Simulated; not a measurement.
# CaAl2Ge2 (P-3m1): frozen displacement of one atom

A script is to give a frozen displacement of one atom; the system is CaAl2Ge2 (P-3m1).

Computed with an electronic-structure code, driven from Python. Level of theory: DFT r2SCAN+D3(BJ), plane waves, PAW.

### 1 The structure

The structure is trigonal, space group P-3m1 (No. 164). The conventional cell has a = 4.176 Å, b = 4.176 Å, c = 7.177 Å, α = 90.00°, β = 90.00°, γ = 120.00°. Around Ca (site symmetry -3m) lie 6 Ge at 3.06 Å. Al (site symmetry 3m) is surrounded by 4 Ge at 2.53 to 2.63 Å. Ge (site symmetry 3m) is surrounded by 4 Al at 2.53 to 2.63 Å.

The script holds or builds the structure itself.

### 2 The code

The input, caal2ge2.py:

```python
'''Frozen displacement of one atom in CaAl2Ge2.'''

import warnings

import dft as az
import numpy as np
from pymatgen.core import Lattice, Structure
from pymatgen.io.ase import AseAtomsAdaptor

TOLERANCE = 1e-10
FUNCTIONAL = 'r2scan'
DISPERSION = 'd3bj'
FILLING = 'Fermi-Dirac'
SIGMA = 0.1
MESH = (6, 6, 3)

warnings.simplefilter('ignore', az.DeckWarning)

pmg_structure = Structure(
    Lattice([(4.1759, 0.0, 0.0), (-2.08795, 3.616435, 0.0), (0.0, 0.0, 7.1767)]),
    ['Ca', 'Al', 'Al', 'Ge', 'Ge'],
    [
        (0.0, 0.0, 0.0),
        (1 / 3, 2 / 3, 0.6293),
        (2 / 3, 1 / 3, 0.3707),
        (1 / 3, 2 / 3, 0.26217),
        (2 / 3, 1 / 3, 0.73783),
    ],
)
structure = az.Crystal.from_ase(AseAtomsAdaptor.get_atoms(pmg_structure))

inverse = np.linalg.inv(np.array(structure.lattice.vectors))
home = np.array(structure.sites[3].position)
values = np.linspace(-0.2, 0.2, 5)
energies, pulls = [], []
for shift in values:
    moved = structure.move(3, to=home + shift * inverse[2])
    model = (
        moved.calculation()
        .scf(tolerance=TOLERANCE)
        .pseudopotentials('paw')
        .functional(FUNCTIONAL, dispersion=DISPERSION)
        .occupations(FILLING, width=SIGMA)
        .kpoints(mesh=MESH, center='gamma')
        .forces()
    )
    data = model.run(threads=1).report
    energies.append(data['free_energy_ev'])
    pulls.append(data['forces_ev_ang'][3][2])

# the force is minus the slope of the free energy
print('shift (A)   dE (eV)   force along z (eV/A)')
for shift, e, f in zip(values, energies, pulls):
    print(f'{shift:8.3f} {e - energies[2]:10.5f} {f:12.4f}')
print(f'stiffness from energies {2 * np.polyfit(values, energies, 2)[0]:.3f}, from forces {-np.polyfit(values, pulls, 1)[0]:.3f} eV/A^2')
```

### 3 The input behind the calls

The package turns the script's settings into the engine's input (first run):

```yaml
crystal:
  lattice:
    - [4.1759, 0.0, 0.0]
    - [-2.08795, 3.616435, 0.0]
    - [0.0, 0.0, 7.1767]
  atoms:
    - { symbol: Ca, position: [0.0, 0.0, 0.0] }
    - { symbol: Al, position: [0.3333333333333333, 0.6666666666666666, 0.6293] }
    - { symbol: Al, position: [0.6666666666666666, 0.3333333333333333, 0.3707] }
    - { symbol: Ge, position: [0.3333333333333333, 0.6666666666666666, 0.2343020384020511] }
    - { symbol: Ge, position: [0.6666666666666666, 0.3333333333333333, 0.73783] }
kpoints:
  mp_grid:
    grid: [6, 6, 3]
    shift: [0.0, 0.0, 0.0]
hamiltonian:
  xc: r2scan
  dispersion: d3bj
  pseudopotentials:
    kind: paw
scf:
  convergence:
    dr2_threshold: 1.0e-10
  occupations:
    method: fermi_dirac
    width: 0.1
output:
  forces: true
```

### 4 Running it

Launch:

```
python caal2ge2.py
```

Log:

```text
shift (A)   dE (eV)   force along z (eV/A)
  -0.200    0.13951       1.3348
  -0.100    0.03720       0.7050
   0.000    0.00000       0.0298
   0.100    0.03367      -0.7195
   0.200    0.14814      -1.5969
stiffness from energies 7.206, from forces 7.288 eV/A^2
```

Run time: 80 s. Hardware: 1 thread of Arm Neoverse V1, shared host; peak memory 0.75 GiB.

### 5 What changed from run to run

The engine's inputs for some of the other runs:

Run 2, against run 1:

```diff
@@ -10 +10 @@
-    - { symbol: Ge, position: [0.3333333333333333, 0.6666666666666666, 0.2343020384020511] }
+    - { symbol: Ge, position: [0.3333333333333333, 0.6666666666666666, 0.24823601920102556] }
```

Run 4, against run 1:

```diff
@@ -10 +10 @@
-    - { symbol: Ge, position: [0.3333333333333333, 0.6666666666666666, 0.2343020384020511] }
+    - { symbol: Ge, position: [0.3333333333333333, 0.6666666666666666, 0.27610398079897447] }
```

Run 5, against run 1:

```diff
@@ -10 +10 @@
-    - { symbol: Ge, position: [0.3333333333333333, 0.6666666666666666, 0.2343020384020511] }
+    - { symbol: Ge, position: [0.3333333333333333, 0.6666666666666666, 0.2900379615979489] }
```

### 6 Run by run

One row for each of the 5 runs:

```
run  shift of atom 4 from run 1 (Å)  energy from run 3 (meV/atom)  SCF cycles  CPU time (s)
  1                           0.000                         27.90          12            17
  2                           0.100                          7.44          12            17
  3                           0.200                          0.00          10           9.1
  4                           0.300                          6.73          12            17
  5                           0.400                         29.63          12            17
```

Energies are free energies F = E - TS of the smeared occupations. 

### 7 Results

| quantity | value |
| --- | --- |
| runs compared | 5 |
| range of energy | 29.63 meV/atom |
| lowest point, shift of atom 4 from run 1 (Å) | 0.200 |

The curvature of the energy gives 7.206 eV/Å² and the slope of the force 7.288 eV/Å², a positive curvature. The dispersion term runs with damping parameters of another functional. The mesh is modest for a metal, so energies can be off by several to tens of meV an atom and pressures by half a GPa or more; differences at equal mesh fare better. In a metal a curvature from energy changes of a few meV or less hangs on mesh and smearing, in size and even in sign. All periodic images of the atom move with it, so the curvature is one diagonal element of the zone-centre force constants and no normal mode; a positive value doesn't exclude soft modes in which several atoms move. The script silences the warnings on its input, which a real study should read.
